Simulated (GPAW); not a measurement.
# MgTi (P-6m2) in GPAW: single point with PBE

Aim: the single point of MgTi with PBE.

All numbers are computed with GPAW 26.7.0; they aren't measurements. Logs are shortened: lines on timing, memory, paths and dates and some standing lists are left out, and cuts for length are marked. The log counts tension as positive stress, the text compression.

## (1) The structure

Symmetry: P-6m2, No. 187, hexagonal system. Conventional cell: a = 2.894 Å, b = 2.894 Å, c = 5.259 Å, α = 90.00°, β = 90.00°, γ = 120.00°. Ti (site symmetry -6m2) has 6 Ti at 2.89 Å and 6 Mg at 3.12 Å as nearest neighbours. Mg (site symmetry -6m2) is surrounded by 6 Mg at 2.89 Å and 6 Ti at 3.12 Å.

The cell comes from a database or a generator and needn't be the stable form of this composition.

## (2) Single point, PBE

File run.py:

```python
from ase.io import read
from gpaw import PW
from gpaw.dft import DFT

atoms = read('MgTi.xyz')

dft = DFT(atoms,
          mode=PW(800),
          xc='PBE',
          kpts={'size': (11, 11, 5), 'gamma': True},
          occupations={'name': 'fermi-dirac', 'width': 0.05},
          nbands=22,
          convergence={'density': 1e-05, 'energy': 1e-05},
          maxiter=150,
          txt='gpaw.txt')
print(f'Energy: {dft.calculate_energy():.6f} eV')
print('Forces (eV/A):')
print(dft.calculate_forces().round(4))
print('Stress (eV/A^3):', dft.calculate_stress().round(6))
dft.write_gpw_file('gs.gpw')
```

File MgTi.xyz:

```xyz
2
Lattice="2.8943431265 0.0000000000 0.0000000000 -1.4471715632 2.5065746748 0.0000000000 0.0000000000 0.0000000000 5.2589210000" Properties=species:S:1:pos:R:3 pbc="T T T"
Ti     1.4471715634      0.8355248915      2.6294605000
Mg     0.0000000000      0.0000000000      0.0000000000
```

Potentials or basis: GPAW PAW data sets (gpaw-data 1.2.1), pw.

Started as:

```console
> OMP_NUM_THREADS=1 python run.py
```

gpaw.txt:

```text
Diagonalizing LCAO Hamiltonian
Converting LCAO to pw mode

           Ti

       Mg

Atoms  # Å, Bohr magnetons
|   | symbol |        x |        y |        z |    initial magnetic moments |
|---|--------|----------|----------|----------|-----------------------------|
| 0 |     Ti | 1.447172 | 0.835525 | 2.629460 | ( 0.0000,  0.0000,  0.0000) |
| 1 |     Mg | 0.000000 | 0.000000 | 0.000000 | ( 0.0000,  0.0000,  0.0000) |

Unit cell  # Å
| periodic |         x |        y |        z |  lengths |     angles |
|----------|-----------|----------|----------|----------|------------|
|      yes |  2.894343 | 0.000000 | 0.000000 | 2.894343 |  90.000000 |
|      yes | -1.447172 | 2.506575 | 0.000000 | 2.894343 |  90.000000 |
|      yes |  0.000000 | 0.000000 | 5.258921 | 5.258921 | 120.000000 |

Number of symmetries: 12
Symmetry operations  # r_c * U_cc + t_c -> r_c
|    | kind |            matrix            |
|----|------|------------------------------|
|  0 |  σ   |  1, 1, 0,  0,-1, 0,  0, 0, 1 |
|  1 |  C2  |  1, 1, 0,  0,-1, 0,  0, 0,-1 |
|  2 |  E   |  1, 0, 0,  0, 1, 0,  0, 0, 1 |
|  3 |  σ   |  1, 0, 0,  0, 1, 0,  0, 0,-1 |
|  4 |  C3  |  0, 1, 0, -1,-1, 0,  0, 0, 1 |
|  5 |  S3  |  0, 1, 0, -1,-1, 0,  0, 0,-1 |
|  6 |  σ   |  0,-1, 0, -1, 0, 0,  0, 0, 1 |
|  7 |  C2  |  0,-1, 0, -1, 0, 0,  0, 0,-1 |
|  8 |  σ   | -1, 0, 0,  1, 1, 0,  0, 0, 1 |
|  9 |  C2  | -1, 0, 0,  1, 1, 0,  0, 0,-1 |
| 10 |  C3  | -1,-1, 0,  1, 0, 0,  0, 0, 1 |
| 11 |  S3  | -1,-1, 0,  1, 0, 0,  0, 0,-1 |

BZ-sampling:
  Number of BZ points: 605
  Number of IBZ points: 48

  Monkhorst-Pack size: [11, 11, 5]
  Monkhorst-Pack shift: [0, 0, 0]

K-points  # in reciprocal-cell coordinates
|     |                                coordinates |     weight |
|-----|--------------------------------------------|------------|
|   0 | (  0.00000000,   0.00000000,   0.00000000) | 0.00165289 |
|   1 | (  0.00000000,   0.00000000,   0.20000000) | 0.00330579 |
|   2 | (  0.00000000,   0.00000000,   0.40000000) | 0.00330579 |
|   3 | (  0.09090909,   0.00000000,   0.00000000) | 0.00991736 |
|   4 | (  0.09090909,   0.00000000,   0.20000000) | 0.01983471 |
|   5 | (  0.09090909,   0.00000000,   0.40000000) | 0.01983471 |
|   6 | (  0.18181818,  -0.09090909,   0.00000000) | 0.00991736 |
|   7 | (  0.18181818,  -0.09090909,   0.20000000) | 0.01983471 |
|   8 | (  0.18181818,  -0.09090909,   0.40000000) | 0.01983471 |
|   9 | (  0.18181818,   0.00000000,   0.00000000) | 0.00991736 |
| ... |                                            |            |
|  47 | (  0.45454545,   0.45454545,   0.40000000) | 0.01983471 |

Plane wave coefficients: 1982
Cutoff: 800.0 eV

Spin-components: 1 (collinear spins)
Bands:           22
Projectors:      11
Spin-degeneracy: 2
Datatype:        complex128

Parallelization:
  kpt:    1
  domain: 1
  band:   1

Density:
  Valence electrons: 22.0
  Components: 1
  Grid points: [20 20 35]
  Charge: 0.0  # |e|

Potential:
  Grid points: [20 20 35]

species:
  Ti:
    name:    Titanium
    Z:       22.0
    valence: 12
    core:    10
    charge:  0.0  # [|e|]
    compensation charges:
      type: gauss
      rc: 0.38  # [Å]
      lmax: 2
    cutoffs:
      filter: 2.23  # [Å]
      core: 1.02  # [Å]
    projectors
    | kind |    occ | energy [eV] | rcut [Å] |
    |------|--------|-------------|----------|
    |   3s |  2.000 |     -62.623 |    1.270 |
    |   4s |  2.000 |      -4.466 |    1.270 |
    |   3p |  6.000 |     -38.862 |    1.058 |
    |   4p |  0.000 |      -1.466 |    1.058 |
    |   3d |  2.000 |      -4.258 |    1.058 |
    |    d |        |      22.953 |    1.058 |

    Using partial waves for Ti as LCAO basis

  Mg:
    name:    Magnesium
    Z:       12.0
    valence: 10
    core:    2
    charge:  0.0  # [|e|]
    compensation charges:
      type: gauss
      rc: 0.33  # [Å]
      lmax: 2
    cutoffs:
      filter: 1.86  # [Å]
      core: 0.54  # [Å]
    projectors
    | kind |    occ | energy [eV] | rcut [Å] |
    |------|--------|-------------|----------|
    |   2s |  2.000 |     -79.840 |    1.090 |
    |   3s |  2.000 |      -4.705 |    1.090 |
    |   2p |  6.000 |     -46.613 |    1.085 |
    |   3p |  0.000 |      -1.330 |    1.085 |
    |    d |        |       0.000 |    1.037 |

    Using partial waves for Mg as LCAO basis

Reference energy: -28673.659170  # eV

eigensolver:
  PPCG
  Converge bands: occupied
  niter=2

density mixing:
  MSR1-Mixer
  Pratt-step length: 0.05
  Maximum mixing coefficient: 0.75
  Old densities: 10
  SVD Regularization: 0.005
  Good broyden scale: 1.0
  Trust region scale: 1.0
  Backstep threshold: 4.0
  History deletion threshold: 6.0
  Fourier metric: weight=20.0, sigma=0.015

occupation numbers:
  Fermi-Dirac:
    width: 0.0500  # eV

poisson solver:
  ecut: 6400.0  # eV

xc functional:
  name: PBE with 2 nearest neighbor stencil

convergence criteria:
- Maximum integral of absolute [dens]ity change: 1e-05 electrons / valence electron
- Maximum [total energy] change in last 3 cyles: 1e-05 eV / valence electron
- Maximum integral of absolute [eigenst]ate change: 4e-08 eV^2 / valence electron
maximum number of iterations: 150

SCF iterations
|iter     | |      energy | eigst |  dens |
|---------|-|-------------|-------|-------|
|iter:   1| |   -8.242321 | +0.17 |       |
|iter:   2| |   -8.145418 | -2.43 | -1.30 |
|iter:   3| |   -7.944682 | -1.72 | -1.36 |
|iter:   4| |   -7.905387 | -3.03 | -1.77 |
|iter:   5| |   -7.907919 | -3.85 | -2.16 |
|iter:   6| |   -7.908844 | -3.75 | -2.40 |
|iter:   7| |   -7.908862 | -6.02 | -3.60 |
|iter:   8| |   -7.908860c| -6.96 | -4.05 |
|iter:   9| |   -7.908860c| -7.49c| -4.86 |
|iter:  10| |   -7.908860c| -8.22c| -5.62c|
SCF steps: 10
Energy contributions relative to reference atoms: (reference = -28673.659170)

Energy contributions:
  Kinetic:           4.323839
  Coulomb:          -2.255548
  Zero:             -0.027912
  External:          0.000000
  Xc:               -9.939409
  Entropy:          -0.019660
  Spinorbit:         0.000000
  ----------------------------
  Free energy:      -7.918690
  Extrapolated:     -7.908860

Forces  # eV/Ang
|        x |       y |       z |
|----------|---------|---------|
|  0.00000 | 0.00000 | 0.00000 |  # Ti   0
| -0.00000 | 0.00000 | 0.00000 |  # Mg   1

Stress tensor  # eV/Ang^3
|         x |         y |        z |
|-----------|-----------|----------|
| -0.004382 |  0.000000 | 0.000000 |
|  0.000000 | -0.004382 | 0.000000 |
|  0.000000 |  0.000000 | 0.003211 |

Writing to gs.gpw (mode='')

  __  _  _
 | _ |_)|_||  |
 |__||  | ||/\| - 26.7.0

Input parameters:
  mode=PW(ecut=800.0),
  convergence={'density': 1e-05, 'energy': 1e-05},
  kpts=MonkhorstPack(size=(11, 11, 5), gamma=True),
  maxiter=150,
  nbands=22,
  occupations=Occupations(name='fermi-dirac', width=0.05),
  xc=XC(name='PBE')
# Writing to gs.gpw (mode='')
```

Wall time 34 s (1 thread of Arm Neoverse V1, shared host); peak memory 0.19 GiB.

What came out:

```yaml
Free_energy: -7.9187 eV
Pressure: 0.3 GPa
Band_gap_on_the_k_mesh: none (metal or under the smearing width)
```
